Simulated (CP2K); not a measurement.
# BrCl (bromine chloride): HF/3-21G

Aim: the vertical electron affinity of BrCl (bromine chloride) at HF/3-21G, from 2 runs. 

Program for the calculation: CP2K 2026.2.

**The experiment to reproduce.**

From NIST CCCBDB, for the gas: dipole moment 0.52 D.

The results are compared with them further down.

## 1. The structure to begin with

The species is BrCl (2 atoms), meant as a singlet with charge 0. SMILES: `ClBr`. The bond length is the measured one.

Bond lengths: Cl1–Br2 2.136 Å.

## 2. A single-point energy at HF/3-21G

Input file job.inp:

```
&global
  project_name job
  run_type ENERGY
  print_level MEDIUM
&end

&force_eval
  method Quickstep
  &dft
    basis_set_file_name ./3_21g.basis
    potential_file_name POTENTIAL
    charge 0
    multiplicity 1
    &qs
      method GAPW
      eps_default 1.0E-10
    &end
    &mgrid
      cutoff 280
      rel_cutoff 50
      ngrids 4
    &end
    &poisson
      periodic NONE
      poisson_solver WAVELET
    &end
    &scf
      scf_guess ATOMIC
      eps_scf 1.0E-05
      max_scf 40
      &ot ON
        minimizer DIIS
        preconditioner FULL_ALL
      &end
      &outer_scf
        eps_scf 1.0E-05
        max_scf 5
      &end
    &end
    &xc
      &xc_functional NONE
      &end
      &hf
        fraction 1
        &screening
          eps_schwarz 1.0E-10
          screen_on_initial_p F
        &end
        &interaction_potential
          potential_type COULOMB
        &end
        &memory
          max_memory 1050
        &end
      &end
    &end
    &print
      &moments
        periodic F
        reference COM
        max_moment 1
      &end
      &mo_cubes
        nlumo 2
        nhomo -1
        write_cube F
      &end
      &lowdin ON
      &end
      &hirshfeld OFF
      &end
    &end
  &end
  &subsys
    &cell
      abc [angstrom] 12.1 12.1 12.1
      periodic NONE
    &end
    &coord
      Cl     6.050000     6.050000     4.981968
      Br     6.050000     6.050000     7.118032
    &end
    &kind Cl
      basis_set 3-21G
      potential ALL
      lebedev_grid 194
      radial_grid 100
    &end
    &kind Br
      basis_set 3-21G
      potential ALL
      lebedev_grid 194
      radial_grid 100
    &end
  &end
&end
```

Launch:

```bash
OMP_NUM_THREADS=1 cp2k.psmp -i job.inp -o job.out
```

What it wrote (excerpt; [...] marks lines left out):

```text
CP2K| version string:                                       CP2K version 2026.2
[...]
 GLOBAL| Method name                                                        CP2K
[...]
 GLOBAL| Run type                                                         ENERGY
[...]
 DFT| Spin restricted Kohn-Sham (RKS) calculation                            RKS
 DFT| Multiplicity                                                             1
[...]
 DFT| Charge                                                                   0
[...]
 QS| Method:                                                                GAPW
[...]
 QS| Density cutoff [a.u.]:                                                140.0
[...]
 QS| Relative density cutoff [a.u.]:                                        25.0
[...]
                             - Atoms:                                          2
[...]
                             - Spherical basis functions:                     35
[...]
 Number of electrons:                                                         52
[...]
     1 OT DIIS     0.15E+00    2.0     0.82987656     -2960.6746865200 -2.96E+03
[...]
    10 OT DIIS     0.15E+00    0.8     0.00000472     -3017.3052664494 -1.77E-08
  *** SCF run converged in    10 steps ***
[...]
  Overlap energy of the core charge distribution:               0.00000006339153
  Self energy of the core charge distribution:               -889.97466624271090
  Core Hamiltonian energy:                                  -2326.78502824025600
  Hartree energy:                                             101.69565218550494
  Exchange-correlation energy:                                  0.00000000000000
  Hartree-Fock Exchange energy:                              -117.21411036710242
[...]
                     Mulliken Population Analysis
 #  Atom  Element  Kind  Atomic population                           Net charge
       1     Cl       1         17.137882                             -0.137882
       2     Br       2         34.862118                              0.137882
 # Total charge                             52.000000                  0.000000
[...]
  Dipole moment [Debye]
    X=  0.2227249E-05 Y=  0.9397198E-05 Z=  0.1130482E+01  Total=      1.1304816
[...]
 HOMO - LUMO gap [eV] :   11.878824
 ENERGY| Total FORCE_EVAL ( QS ) energy [hartree]          -3017.305266449427108
[...]
```

Wall time 43 s (1 thread of Arm Neoverse V1, shared host); peak memory 0.72 GiB.

## 3. The doublet anion, same level

Input file job.inp:

```
&GLOBAL
    PROJECT_NAME job
    RUN_TYPE ENERGY
    PRINT_LEVEL MEDIUM
&END GLOBAL
&FORCE_EVAL
    METHOD QUICKSTEP
    &DFT
        BASIS_SET_FILE_NAME ./3_21g.basis
        POTENTIAL_FILE_NAME POTENTIAL
        CHARGE -1
        MULTIPLICITY 2
        SPIN_POLARIZED T
        ! Quickstep
        &QS
            METHOD GAPW
            EPS_DEFAULT 1.0E-10
        &END QS
        ! real-space grids
        &MGRID
            CUTOFF 280
            REL_CUTOFF 50
            NGRIDS 4
        &END MGRID
        ! cluster boundary conditions
        &POISSON
            PERIODIC NONE
            POISSON_SOLVER WAVELET
        &END POISSON
        ! self-consistent field
        &SCF
            SCF_GUESS ATOMIC
            EPS_SCF 1.0E-06
            MAX_SCF 60
            ADDED_MOS 3
            &DIAGONALIZATION
                ALGORITHM STANDARD
            &END DIAGONALIZATION
            &MIXING
                METHOD DIRECT_P_MIXING
                ALPHA 0.4
            &END MIXING
        &END SCF
        ! functional
        &XC
            &XC_FUNCTIONAL NONE
            &END XC_FUNCTIONAL
            &HF
                FRACTION 1
                &SCREENING
                    EPS_SCHWARZ 1.0E-10
                &END SCREENING
                &MEMORY
                    MAX_MEMORY 1050
                &END MEMORY
            &END HF
        &END XC
        ! extra output
        &PRINT
            &MOMENTS
                PERIODIC F
                REFERENCE COM
                MAX_MOMENT 1
            &END MOMENTS
            &MO ON
                ENERGIES T
                OCCUPATION_NUMBERS T
                NDIGITS 6
                &EACH
                    QS_SCF 0
                &END EACH
                ADD_LAST NUMERIC
            &END MO
            &LOWDIN ON
            &END LOWDIN
            &HIRSHFELD OFF
            &END HIRSHFELD
        &END PRINT
    &END DFT
    ! atoms, cell and kinds
    &SUBSYS
        &CELL
            ABC 12.1 12.1 12.1
            PERIODIC NONE
        &END CELL
        &COORD
            SCALED T
            Cl   0.50000000   0.50000000   0.41173285
            Br   0.50000000   0.50000000   0.58826715
        &END COORD
        &KIND Cl
            BASIS_SET 3-21G
            POTENTIAL ALL
            LEBEDEV_GRID 194
            RADIAL_GRID 100
        &END KIND
        &KIND Br
            BASIS_SET 3-21G
            POTENTIAL ALL
            LEBEDEV_GRID 194
            RADIAL_GRID 100
        &END KIND
    &END SUBSYS
&END FORCE_EVAL
```

Launch:

```bash
OMP_NUM_THREADS=1 cp2k.psmp job.inp > job.out
```

What it wrote (excerpt; [...] marks lines left out):

```text
CP2K| version string:                                       CP2K version 2026.2
[...]
 GLOBAL| Method name                                                        CP2K
[...]
 GLOBAL| Run type                                                         ENERGY
[...]
 DFT| Spin unrestricted (spin-polarized) Kohn-Sham calculation               UKS
 DFT| Multiplicity                                                             2
[...]
 DFT| Charge                                                                  -1
[...]
 QS| Method:                                                                GAPW
[...]
 QS| Density cutoff [a.u.]:                                                140.0
[...]
 QS| Relative density cutoff [a.u.]:                                        25.0
[...]
                             - Atoms:                                          2
[...]
                             - Spherical basis functions:                     35
[...]
 Number of electrons:                                                         27
[...]
     1 P_Mix/Diag. 0.40E+00    2.1     0.89126712     -3052.2119559530 -3.05E+03
[...]
    14 DIIS/Diag.  0.35E-06    1.0     0.00000047     -3017.3173259384 -9.09E-12
  *** SCF run converged in    14 steps ***
[...]
  Overlap energy of the core charge distribution:               0.00000006339028
  Self energy of the core charge distribution:               -889.97466624271090
  Core Hamiltonian energy:                                  -2326.31859196898858
  Hartree energy:                                             101.45394623209667
  Exchange-correlation energy:                                  0.00000000000000
  Hartree-Fock Exchange energy:                              -117.58351721517892
[...]
  Ideal and single determinant S**2 :                    0.750000       0.753579
[...]
                     Mulliken Population Analysis
 #  Atom  Element  Kind  Atomic population (alpha,beta) Net charge  Spin moment
       1     Cl       1         8.979942     8.581165    -0.561107     0.398777
       2     Br       2        18.020058    17.418835    -0.438893     0.601223
 # Total charge and spin       27.000000    26.000000    -1.000000     1.000000
[...]
  Dipole moment [Debye]
    X=  0.1314397E-10 Y=  0.1316094E-10 Z=  0.2448754E+01  Total=      2.4487538
 ENERGY| Total FORCE_EVAL ( QS ) energy [hartree]          -3017.317325938419799
[...]
```

Wall time 17 s (1 thread of Arm Neoverse V1, shared host); peak memory 0.77 GiB.

## 4. What came out

At HF/3-21G:

```
                                         quantity           value
                       singlet BrCl: total energy  -3017.30527 Eh
                      singlet BrCl: dipole moment          1.13 D
                        singlet BrCl: HOMO energy       -11.58 eV
                        singlet BrCl: LUMO energy         0.30 eV
                      singlet BrCl: HOMO–LUMO gap        11.88 eV
                      doublet anion: total energy  -3017.31733 Eh
doublet anion: HOMO energy (highest over α and β)        -0.97 eV
 doublet anion: LUMO energy (lowest over α and β)         9.09 eV
                              doublet anion: ⟨S²⟩           0.754
vertical electron affinity (to the doublet anion)        0.328 eV
```

**Reading.** At fixed nuclei the extra electron is bound by 0.33 eV (7.6 kcal/mol). The basis has no diffuse functions, so the error can be as large as this value. At HF/3-21G: The measured dipole moment is 0.52 D (NIST CCCBDB); the computed value is 0.61 D (117 %) too high.
